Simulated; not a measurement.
# TaSnO3: substituted relatives

What happens to the structure of TaSnO3 under Sn → Si; O → S? Each swap replaces an element on all its sites; cell and atoms are relaxed again.

Method: DFT r2SCAN, scalar-relativistic, plane waves, PAW.

4 further runs of the same task are left out: 4 set aside as unsound or not needed. Runs told in other sessions of the task aren't counted.

**1. The system as given**

Symmetry: Pm-3m, No. 221, cubic system. The conventional cell has a = 4.040 Å, b = 4.040 Å, c = 4.040 Å, α = 90.00°, β = 90.00°, γ = 90.00°. Ta (site symmetry m-3m) is surrounded by 6 O at 2.02 Å. Sn (site symmetry m-3m) is surrounded by 12 O at 2.86 Å. O (site symmetry 4/mmm) has 2 Ta at 2.02 Å and 4 Sn at 2.86 Å in its first shell of neighbours.

Coordinates:

```cif
data_structure
_symmetry_space_group_name_H-M 'P 1'
_symmetry_Int_Tables_number 1
_cell_length_a 4.0397
_cell_length_b 4.0397
_cell_length_c 4.0397
_cell_angle_alpha 90.000
_cell_angle_beta 90.000
_cell_angle_gamma 90.000
_cell_volume 65.92
loop_
_atom_site_label
_atom_site_type_symbol
_atom_site_fract_x
_atom_site_fract_y
_atom_site_fract_z
_atom_site_occupancy
Ta1 Ta 0.50000 0.50000 0.50000 1
Sn1 Sn 0.00000 0.00000 0.00000 1
O1 O 0.00000 0.50000 0.50000 1
O2 O 0.50000 0.00000 0.50000 1
O3 O 0.50000 0.50000 0.00000 1
```

This cell was relaxed beforehand with the same method: volume 13.18 Å³/atom, gap on the mesh none (metal).

**2. The substitution Sn → Si**

TaSiO3 starts from the relaxed positions of TaSnO3, with all lengths scaled by 0.964, a guess from tabulated radii.

**3. A first look at the start (TaSiO3)**

input.yaml

```yaml
crystal:
  lattice:
    - [3.8958797419, 0.0, 0.0]
    - [0.0, 3.8958797419, 0.0]
    - [0.0, 0.0, 3.8958797419]
  atoms:
    - { symbol: Ta, position: [0.5, 0.5, 0.5] }
    - { symbol: Si, position: [0.0, 0.0, 0.0] }
    - { symbol: O, position: [0.0, 0.5, 0.5] }
    - { symbol: O, position: [0.5, 0.0, 0.5] }
    - { symbol: O, position: [0.5, 0.5, 0.0] }
basis:
  ecutwfc: 500
kpoints:
  mp_grid: { grid: [6, 6, 6] }
hamiltonian:
  xc: r2scan
scf:
  occupations: { method: gaussian, width: 0.1 }
output:
  forces: true
  stress: true
  eigenvalues: true
```

Run with:

```bash
$ dft run input.yaml --threads 1 --pin off --max-ram 2560MiB --backend cpu --events-out ev --progress --plain --runs-dir out
```

The program printed, shortened:

```text
Warning: RAYON_NUM_THREADS=1 ignored (pool sized by the plan → 1); use --threads N
[...]
Pseudopotentials: kind: paw
Pseudopotential: Ta, paw, valence charge 13, recommended cutoff 500 eV (meta_gga), Ta.paw
Pseudopotential: Si, paw, valence charge 4, recommended cutoff 500 eV (meta_gga), Si.paw
Pseudopotential: O, paw, valence charge 6, recommended cutoff 500 eV (meta_gga), O.paw
Functional definition: r2SCAN
[...]
Crystal: 5 atoms, lattice volume = 59.131 Å³
Basis set: ecut = 500 eV, 1503 PW (Γ), exchange–correlation on 120×120×120 points (64 copies of the dense FFT grid, shifted against one another)
Bands: 23, of which v1, the nominal top of the filled ones, is band 18 counted from 1 (17 counted from 0)
[...]
SCF converged after 7 iterations
Free energy (F): -12289.479582 eV
[...]
E sigma→0 (E₀):  -12289.475438 eV
Entropy (-TS):   -0.008286 eV (-1.657 meV/atom)
Fermi energy:    12.463574 eV
[...]
--- Forces (eV/Å), atoms counted from 1 ---
  atom   1  Ta     0.00000000     0.00000000    -0.00000000
  atom   2  Si    -0.00000000     0.00000000     0.00000000
  atom   3  O      0.00000000    -0.00000000    -0.00000000
  atom   4  O      0.00000000    -0.00000000    -0.00000000
  atom   5  O      0.00000000    -0.00000000     0.00000000
[...]
--- Stress (GPa, compression-positive) ---
       16.307100       0.000000      -0.000000
        0.000000      16.307100       0.000000
        0.000000       0.000000      16.307100
  P = ⅓ Tr σ = 16.3071 GPa (163.071 kbar)
--- Band table (eV; the first three rows and the last of 20) ---
[... band rows left out ...]
[...]
```

It took 5.1 s on 1 thread of Arm Neoverse V1, shared host; peak memory 0.44 GiB.

The probe gives pressure 16.3 GPa, largest force 0.00 eV/Å, gap on this mesh none (metal). Stress or forces are large, so a loose relaxation on a coarse mesh comes first.

**4. Coarse relaxation (TaSiO3)**

Edit input.yaml of step 3 so:

```diff
@@ -23 +23,6 @@
   eigenvalues: true
+relax:
+  adjacent_minimum: "off"
+  f_tol: 0.05
+  max_steps: 60
+  cell: { stress_tol: 0.5 }
```

Run with:

```bash
$ dft run input.yaml --threads 1 --pin off --max-ram 2560MiB --backend cpu --events-out ev --progress --plain --runs-dir out
```

The program printed:

```text
Warning: RAYON_NUM_THREADS=1 ignored (pool sized by the plan → 1); use --threads N
Engine: dft, aarch64-unknown-linux-gnu
Pseudopotentials: kind: paw
Pseudopotential: Ta, paw, valence charge 13, recommended cutoff 500 eV (meta_gga), Ta.paw
Pseudopotential: Si, paw, valence charge 4, recommended cutoff 500 eV (meta_gga), Si.paw
Pseudopotential: O, paw, valence charge 6, recommended cutoff 500 eV (meta_gga), O.paw
Functional definition: r2SCAN
  parameter k0 = 0.174
  parameter k1 = 0.065
  parameter a1 = 4.9479
  exchange = r2scan_x(k0 = k0, k1 = k1, a1 = a1)
  correlation = r2scan_c
Crystal: 5 atoms, lattice volume = 59.131 Å³
Basis set: ecut = 500 eV, 1503 PW (Γ), exchange–correlation on 120×120×120 points (64 copies of the dense FFT grid, shifted against one another)
Bands: 23, of which v1, the nominal top of the filled ones, is band 18 counted from 1 (17 counted from 0)
Symmetry: 48 space group operations
Space group: Pm-3m (ITA 221), of the structure as read, at distance tolerance 3.9e-5 Å
k-points: 20 of 216
Non-local potential: Ta, projectors of the file, l = 0: 3, l = 1: 2, l = 2: 2, l = 3: 1
Non-local potential: Si, projectors of the file, l = 0: 2, l = 1: 2, l = 2: 2
Non-local potential: O, projectors of the file, l = 0: 2, l = 1: 2, l = 2: 1
PAW form: soft (Blöchl's): semilocal exchange-correlation on the pseudo side does not see the compensation charge
PAW frozen core: Ta, regenerated for the run's functional (the file was generated under x = pbe(κ = 0.804, μ = 0.2195149727645171), c = pbe(β = 0.06672455060314922))
PAW frozen core: Si, regenerated for the run's functional (the file was generated under x = pbe(κ = 0.804, μ = 0.2195149727645171), c = pbe(β = 0.06672455060314922))
PAW frozen core: O, regenerated for the run's functional (the file was generated under x = pbe(κ = 0.804, μ = 0.2195149727645171), c = pbe(β = 0.06672455060314922))
PAW one-centre angular grid: Ta, 590 points (default); XC on 160 Gauss nodes
PAW one-centre angular grid: Si, 302 points (default); XC on 160 Gauss nodes
PAW one-centre angular grid: O, 302 points (default); XC on 160 Gauss nodes
Initial density: superposition of atomic densities (neutral atoms: chi_scale 0, normalization atom), corrected by the library's trained network
Initial wavefunctions: pseudopotential atomic-orbital guess
Functional: x = r2scan, c = r2scan; τ floored in thin density (d = 2e-4 eV/Å³)
SCF iter   1: F=—  HF=-12289.412720 eV  |F-HF|=—  |Δ(HF+E_count)|=         —  Δρ=1.07e-2  dr2=7.53e-2  dr2_τ=2.66e-1  ethr=1.77e-3  ⟨swp⟩=5.4  Hψ=2233  notcnv=0
preconditioner: auto → Kerker (q_TF=auto, 2.500 Å⁻¹)  [metal: Δε(μ)=0.077 eV  Ē_g=11.734 eV  σ=0.100 eV  W_gap=0.38  n_scr=18 (ndim 8)  ℏωp=25.1 eV  f_vac=0.000  D(μ)=1.79/eV (n_scr^D=18)]
SCF iter   2: F=—  HF=-12289.480320 eV  |F-HF|=—  |Δ(HF+E_count)|=   6.76e-2  Δρ=5.50e-3  dr2=1.31e-2  dr2_τ=2.32e-3  ethr=2.15e-4  ⟨swp⟩=2.0  Hψ=974  notcnv=0  defer=13
SCF iter   3: F=—  HF=-12289.479662 eV  |F-HF|=—  |Δ(HF+E_count)|=   6.58e-4  Δρ=1.92e-3  dr2=1.22e-3  dr2_τ=1.14e-4  ethr=3.73e-5  ⟨swp⟩=2.5  Hψ=597  notcnv=0  defer=13
SCF iter   4: F=—  HF=-12289.479569 eV  |F-HF|=—  |Δ(HF+E_count)|=   9.25e-5  Δρ=2.51e-4  dr2=3.85e-5  dr2_τ=4.44e-6  ethr=3.49e-6  ⟨swp⟩=2.3  Hψ=687  notcnv=0  defer=13
SCF iter   5: F=—  HF=-12289.479581 eV  |F-HF|=—  |Δ(HF+E_count)|=   1.24e-5  Δρ=1.09e-4  dr2=6.62e-6  dr2_τ=5.48e-7  ethr=1.10e-7  ⟨swp⟩=2.0  Hψ=721  notcnv=0  defer=13
SCF iter   6: F=—  HF=-12289.479581 eV  |F-HF|=—  |Δ(HF+E_count)|=   1.57e-8  Δρ=1.83e-5  dr2=1.79e-7  dr2_τ=1.14e-8  ethr=1.89e-8  ⟨swp⟩=2.1  Hψ=670  notcnv=0  defer=13
SCF iter   7: F=-12289.479582 eV  HF=-12289.479582 eV  |F-HF|=1.04e-9  |Δ(HF+E_count)|=   5.68e-8  Δρ=2.94e-6  dr2=4.75e-9  dr2_τ=4.26e-10  ethr=2.86e-10  ⟨swp⟩=7.2  Hψ=1969  notcnv=0
SCF 1 converged in 7 iterations: F = -12289.479582 eV  dr2 = 4.75e-9
relax step   1: F+E_penalty+E_count = -12289.47958154 eV  Δ(F+E_penalty+E_count) = +0.000e0 eV  max|allowed force component| = 1.720e-29 eV/Å  Δτ_max = 0.0000 Å  P = +16.307 GPa  Ω = 59.131 Å³  (7 SCF iters, dr2 threshold 1.00e-7 eV, accepted)
Crystal: 5 atoms, lattice volume = 63.920 Å³
Basis set: ecut = 500 eV, 1647 PW (Γ), exchange–correlation on 120×120×120 points (64 copies of the dense FFT grid, shifted against one another)
Initial density: handed on by an earlier stage of this run
Initial wavefunctions: those handed on with the density
iter 1 solved again at ethr=2.75e-4 eV; its pass at ethr=3.10e-3 eV (dr2=9.62e-2 eV) is discarded
SCF iter   1: F=—  HF=-12289.496647 eV  |F-HF|=—  |Δ(HF+E_count)|=         —  Δρ=1.02e-2  dr2=9.62e-2  dr2_τ=2.31e-1  ethr=2.75e-4  ⟨swp⟩=1.0  Hψ=3068  notcnv=0
preconditioner: auto → Kerker (q_TF=auto, 2.468 Å⁻¹)  [metal: Δε(μ)=0.093 eV  Ē_g=10.934 eV  σ=0.100 eV  W_gap=0.48  n_scr=18 (ndim 8)  ℏωp=24.1 eV  f_vac=0.000  D(μ)=1.56/eV (n_scr^D=6)]
SCF iter   2: F=—  HF=-12289.670957 eV  |F-HF|=—  |Δ(HF+E_count)|=   1.74e-1  Δρ=6.27e-3  dr2=3.23e-2  dr2_τ=7.92e-4  ethr=2.75e-4  ⟨swp⟩=2.0  Hψ=783  notcnv=0
preconditioner: auto → Resta (q_TF=auto, 2.468 Å⁻¹)  ε∞=5.8  [insulator: Δε(μ)=0.105 eV  Ē_g=10.975 eV  σ=0.100 eV  W_gap=0.53  n_scr=18 (ndim 8)  ℏωp=24.1 eV  f_vac=0.000  D(μ)=1.52/eV (n_scr^D=6)  ε∞_Penn≈5.8]
SCF iter   3: F=—  HF=-12289.667650 eV  |F-HF|=—  |Δ(HF+E_count)|=   3.31e-3  Δρ=5.54e-3  dr2=1.53e-2  dr2_τ=2.13e-3  ethr=9.22e-5  ⟨swp⟩=2.0  Hψ=847  notcnv=0  defer=2
SCF iter   4: F=—  HF=-12289.664327 eV  |F-HF|=—  |Δ(HF+E_count)|=   3.32e-3  Δρ=1.58e-3  dr2=1.19e-3  dr2_τ=7.62e-5  ethr=4.37e-5  ⟨swp⟩=2.0  Hψ=789  notcnv=0  defer=2
SCF iter   5: F=—  HF=-12289.664353 eV  |F-HF|=—  |Δ(HF+E_count)|=   2.61e-5  Δρ=9.68e-4  dr2=6.73e-4  dr2_τ=4.79e-5  ethr=3.39e-6  ⟨swp⟩=2.0  Hψ=715  notcnv=0  defer=2
SCF iter   6: F=—  HF=-12289.664219 eV  |F-HF|=—  |Δ(HF+E_count)|=   1.34e-4  Δρ=3.69e-4  dr2=8.50e-5  dr2_τ=1.96e-6  ethr=1.92e-6  ⟨swp⟩=2.2  Hψ=694  notcnv=0  defer=2
SCF iter   7: F=—  HF=-12289.664206 eV  |F-HF|=—  |Δ(HF+E_count)|=   1.29e-5  Δρ=8.43e-5  dr2=4.46e-6  dr2_τ=1.27e-7  ethr=2.43e-7  ⟨swp⟩=2.1  Hψ=632  notcnv=0  defer=2
SCF iter   8: F=-12289.664205 eV  HF=-12289.664205 eV  |F-HF|=3.38e-8  |Δ(HF+E_count)|=   7.61e-7  Δρ=8.08e-6  dr2=4.80e-8  dr2_τ=1.14e-9  ethr=1.43e-9  ⟨swp⟩=5.7  Hψ=2034  notcnv=0
SCF 2 converged in 8 iterations: F = -12289.664205 eV  dr2 = 4.80e-8
relax step   2: F+E_penalty+E_count = -12289.66420515 eV  Δ(F+E_penalty+E_count) = -1.846e-1 eV  max|allowed force component| = 4.720e-30 eV/Å  Δτ_max = 0.0000 Å  P = -2.549 GPa  Ω = 63.920 Å³  energy of the carried Pulay correction = -2.182e-3 eV  (8 SCF iters, dr2 threshold 5.00e-7 eV, accepted)
Crystal: 5 atoms, lattice volume = 63.228 Å³
Basis set: ecut = 500 eV, 1575 PW (Γ), exchange–correlation on 120×120×120 points (64 copies of the dense FFT grid, shifted against one another)
iter 1 solved again at ethr=9.61e-6 eV; its pass at ethr=3.10e-3 eV (dr2=3.36e-3 eV) is discarded
SCF iter   1: F=—  HF=-12289.667674 eV  |F-HF|=—  |Δ(HF+E_count)|=         —  Δρ=1.59e-3  dr2=3.20e-3  dr2_τ=4.44e-3  ethr=9.61e-6  ⟨swp⟩=2.5  Hψ=2972  notcnv=0
preconditioner: auto → Kerker (q_TF=auto, 2.472 Å⁻¹)  [metal: Δε(μ)=0.071 eV  Ē_g=11.085 eV  σ=0.100 eV  W_gap=0.36  n_scr=18 (ndim 8)  ℏωp=24.3 eV  f_vac=0.000  D(μ)=2.04/eV (n_scr^D=18)]
SCF iter   2: F=—  HF=-12289.670674 eV  |F-HF|=—  |Δ(HF+E_count)|=   3.00e-3  Δρ=8.55e-4  dr2=3.85e-4  dr2_τ=7.18e-5  ethr=9.14e-6  ⟨swp⟩=2.2  Hψ=676  notcnv=0
SCF iter   3: F=—  HF=-12289.670650 eV  |F-HF|=—  |Δ(HF+E_count)|=   2.44e-5  Δρ=4.00e-4  dr2=7.79e-5  dr2_τ=2.30e-5  ethr=1.10e-6  ⟨swp⟩=2.0  Hψ=724  notcnv=0
SCF iter   4: F=—  HF=-12289.670644 eV  |F-HF|=—  |Δ(HF+E_count)|=   5.54e-6  Δρ=1.70e-4  dr2=1.55e-5  dr2_τ=6.88e-7  ethr=2.23e-7  ⟨swp⟩=2.0  Hψ=558  notcnv=0
SCF iter   5: F=—  HF=-12289.670644 eV  |F-HF|=—  |Δ(HF+E_count)|=   2.15e-7  Δρ=4.58e-5  dr2=1.76e-6  dr2_τ=9.61e-8  ethr=4.44e-8  ⟨swp⟩=2.6  Hψ=741  notcnv=0
SCF iter   6: F=-12289.670644 eV  HF=-12289.670644 eV  |F-HF|=2.26e-8  |Δ(HF+E_count)|=   2.31e-7  Δρ=6.36e-6  dr2=3.84e-8  dr2_τ=2.83e-9  ethr=1.43e-9  ⟨swp⟩=5.8  Hψ=1976  notcnv=0
SCF 3 converged in 6 iterations: F = -12289.670644 eV  dr2 = 3.84e-8
relax step   3: F+E_penalty+E_count = -12289.67064381 eV  Δ(F+E_penalty+E_count) = -6.439e-3 eV  max|allowed force component| = 8.848e-30 eV/Å  Δτ_max = 0.0000 Å  P = -0.268 GPa  Ω = 63.228 Å³  energy of the carried Pulay correction = -1.877e-3 eV  (6 SCF iters, dr2 threshold 5.00e-7 eV, accepted)
Initial wavefunctions: pseudopotential atomic-orbital guess (no wavefunctions were taken with the density)
iter 1 solved again at ethr=1.23e-8 eV; its pass at ethr=3.10e-3 eV (dr2=4.30e-6 eV) is discarded
SCF iter   1: F=—  HF=-12289.671731 eV  |F-HF|=—  |Δ(HF+E_count)|=         —  Δρ=3.63e-4  dr2=3.16e-6  dr2_τ=8.39e-6  ethr=1.23e-8  ⟨swp⟩=3.9  Hψ=3698  notcnv=0
preconditioner: auto → Resta (q_TF=auto, 2.472 Å⁻¹)  ε∞=5.8  [insulator: Δε(μ)=0.105 eV  Ē_g=11.078 eV  σ=0.100 eV  W_gap=0.50  n_scr=18 (ndim 8)  ℏωp=24.3 eV  f_vac=0.000  D(μ)=1.86/eV (n_scr^D=18)  ε∞_Penn≈5.8]
SCF iter   2: F=—  HF=-12289.672077 eV  |F-HF|=—  |Δ(HF+E_count)|=   3.46e-4  Δρ=1.84e-4  dr2=8.31e-7  dr2_τ=1.08e-5  ethr=9.03e-9  ⟨swp⟩=2.0  Hψ=701  notcnv=0
SCF iter   3: F=—  HF=-12289.672194 eV  |F-HF|=—  |Δ(HF+E_count)|=   1.17e-4  Δρ=3.29e-5  dr2=2.23e-7  dr2_τ=2.86e-7  ethr=2.37e-9  ⟨swp⟩=2.0  Hψ=736  notcnv=0
SCF iter   4: F=-12289.672196 eV  HF=-12289.672196 eV  |F-HF|=5.40e-9  |Δ(HF+E_count)|=   2.21e-6  Δρ=2.90e-6  dr2=1.44e-9  dr2_τ=1.08e-9  ethr=1.43e-11  ⟨swp⟩=3.9  Hψ=2082  notcnv=0
SCF 4 converged in 4 iterations: F = -12289.672196 eV  dr2 = 1.44e-9
relax step   4: F+E_penalty+E_count = -12289.67219610 eV  Δ(F+E_penalty+E_count) = -1.552e-3 eV  max|allowed force component| = 3.326e-30 eV/Å  Δτ_max = 0.0000 Å  P = -0.289 GPa  Ω = 63.228 Å³  stress off target by 2.89e-1 GPa  SCF on the basis re-selected at this cell (its energy is not comparable with the rows above)  (4 SCF iters)
basis re-selected at this cell: Δ(F+E_penalty+E_count) = -1.552e-3 eV, ΔP = -0.020 GPa vs the last step (what re-selecting the basis moved, of the pressure what is left beyond the Pulay correction that the steps carried, after the strain that the cell walked since its last selection, with what the two solves' SCF thresholds leave and, on support functions, any second-order correction that the steps lacked; it is no measure of the basis error at this ecutwfc). This SCF's stress stands 2.89e-1 GPa from its target on what of the cell is left free (relax.cell.stress_tol is 5.00e-1 GPa) and its largest allowed force component is 3.33e-30 eV/Å (relax.f_tol is 5.00e-2 eV/Å): within both
SCF converged after 4 iterations
Free energy (F): -12289.672196 eV
Harris-Foulkes:  -12289.672196 eV  (|F-HF|=5.40e-9)
Internal energy: -12289.662890 eV  (E = F + TS)
E sigma→0 (E₀):  -12289.667543 eV
Entropy (-TS):   -0.009306 eV (-1.861 meV/atom)
Fermi energy:    11.321272 eV
--- Per-component energies (eV) ---
  E_band       = -234.493991
  E_kinetic    = 926.589158
  E_local      = -2220.585288  (includes V_loc(G=0)·N_el)
  E_nonlocal   = 181.937415
  E_hartree    = 829.802839
  E_xc         = -473.018032
  E_vxc        = -584.099181  (∫ρ·V_xc dr)
  E_paw        = -9420.179213  (= ΣΔE_a)
  E_vpaw       = -231.137856  (= ΣTr[D̂ρ^β])
  E_aug_tail   = 0.002975  (compensation charges beyond the density's cutoff)
  E_vtau       = 33.193329  (kinetic-family band-sum trace: ∫τ·v_τ [+ j·A + Jᵃ·Aᵃ] dr)
  E_ewald      = -2113.284208
  E_core_change = -0.928536  (= ΣΔE_core)
  E_smearing   = -0.009306  (= −TS)
  E_closure    = 0.000000  (closes the sum)
  Σ components = -12289.672196   (vs F -12289.672196, Δ=0.00e0)
--- Forces (eV/Å), atoms counted from 1 ---
  atom   1  Ta    -0.00000000     0.00000000     0.00000000
  atom   2  Si    -0.00000000     0.00000000     0.00000000
  atom   3  O     -0.00000000     0.00000000     0.00000000
  atom   4  O      0.00000000    -0.00000000     0.00000000
  atom   5  O     -0.00000000     0.00000000     0.00000000
  max |Σ_I F_I| component: 5.98e-30 eV/Å
--- Stress (GPa, compression-positive) ---
       -0.288616      -0.000000       0.000000
       -0.000000      -0.288616      -0.000000
        0.000000      -0.000000      -0.288616
  P = ⅓ Tr σ = -0.2886 GPa (-2.886 kbar)
--- Band table (eV; the first three rows and the last of 20) ---
  k-point 0: bands = ["-61.0384", "-26.8940", "-26.8940", "-26.8940", "-11.0216", "-10.1821", "-10.1821", "3.4270", "4.5619", "4.5619", "4.5619", "6.5795", "6.5795", "6.5795", "6.7984", "6.7984", "6.7984", "10.7098", "10.7098", "10.7098", "13.6460", "13.6460", "13.6460"]
  k-point 1: bands = ["-61.0383", "-26.9214", "-26.8930", "-26.8930", "-10.9046", "-10.1767", "-10.0267", "2.8521", "4.5571", "4.5882", "4.5882", "6.2095", "6.2095", "6.4583", "6.4617", "6.7681", "6.7681", "10.7474", "11.4368", "11.4368", "12.7781", "13.4655", "13.4655"]
  k-point 2: bands = ["-61.0380", "-26.9754", "-26.8911", "-26.8911", "-10.7458", "-10.1655", "-9.5902", "2.2160", "3.1016", "4.6422", "4.6422", "5.6042", "5.6042", "6.2398", "6.7983", "6.7983", "7.3024", "10.8248", "11.2988", "12.5707", "12.5707", "13.3256", "13.3256"]
  k-point 19: bands = ["-61.0369", "-26.9931", "-26.9931", "-26.9931", "-9.2205", "-9.2205", "-9.2205", "2.2563", "2.3034", "2.3034", "2.5383", "2.5383", "2.5383", "3.7500", "7.6489", "7.6489", "7.6489", "12.9995", "12.9995", "12.9995", "15.0893", "15.0893", "15.0893"]
--- Relaxed structure (3 steps of the walk, 3 accepted, 1 SCFs on fresh bases) ---
  F+E_penalty+E_count = -12289.67219610 eV   max|allowed force component| = 3.326e-30 eV/Å   (the final SCF, on the basis selected at the relaxed cell)
  cell:  # Å, volume = 63.2276 Å³
    - [3.983843920144656, -9.30866139787164e-34, 1.2839532962581571e-33]
    - [-9.30866139787164e-34, 3.983843920144656, 0.0]
    - [1.5407439555097885e-33, 0.0, 3.983843920144656]
  atoms:
    - { symbol: Ta, position: [0.5, 0.5, 0.5] }
    - { symbol: Si, position: [-4.6139376311663314e-35, 1.4624534455876872e-35, -2.6777316609355196e-36] }
    - { symbol: O, position: [1.4624534455915186e-35, 0.5, 0.5] }
    - { symbol: O, position: [0.5, -3.398659415800678e-36, 0.5] }
    - { symbol: O, position: [0.5, 0.5, 9.26907113402986e-37] }
```

It took 20 s on 1 thread of Arm Neoverse V1, shared host; peak memory 0.46 GiB.

Relaxation path:

| step | energy from step 1 (eV/cell) | largest force component (eV/Å) | pressure (GPa) | volume (Å³) |
| --- | --- | --- | --- | --- |
| 1 | 0.0000 | 0.0000 | 16.31 | 59.13 |
| 2 | -0.1846 | 0.0000 | -2.55 | 63.92 |
| 3 | -0.1911 | 0.0000 | -0.27 | 63.23 |
| 4 | -0.1926 | 0.0000 | -0.29 | 63.23 |

Step 1 is the start. Step 4 repeats the geometry before it on a plane-wave basis chosen anew for that cell, so its energy need not be comparable with the rows above.

|  | before | after | change |
| --- | --- | --- | --- |
| a (Å) | 3.896 | 3.984 | +2.3 % |
| b (Å) | 3.896 | 3.984 | +2.3 % |
| c (Å) | 3.896 | 3.984 | +2.3 % |
| volume (Å³/atom) | 11.83 | 12.65 | +6.9 % |
| shortest distance (Å) | 1.948 | 1.992 | +2.3 % |
| space group (0.01 Å) | Pm-3m | Pm-3m | same |

The run keeps the 48 symmetry operations of the start, so it could not have lowered the symmetry.

(Continued in part 2 of 4.)
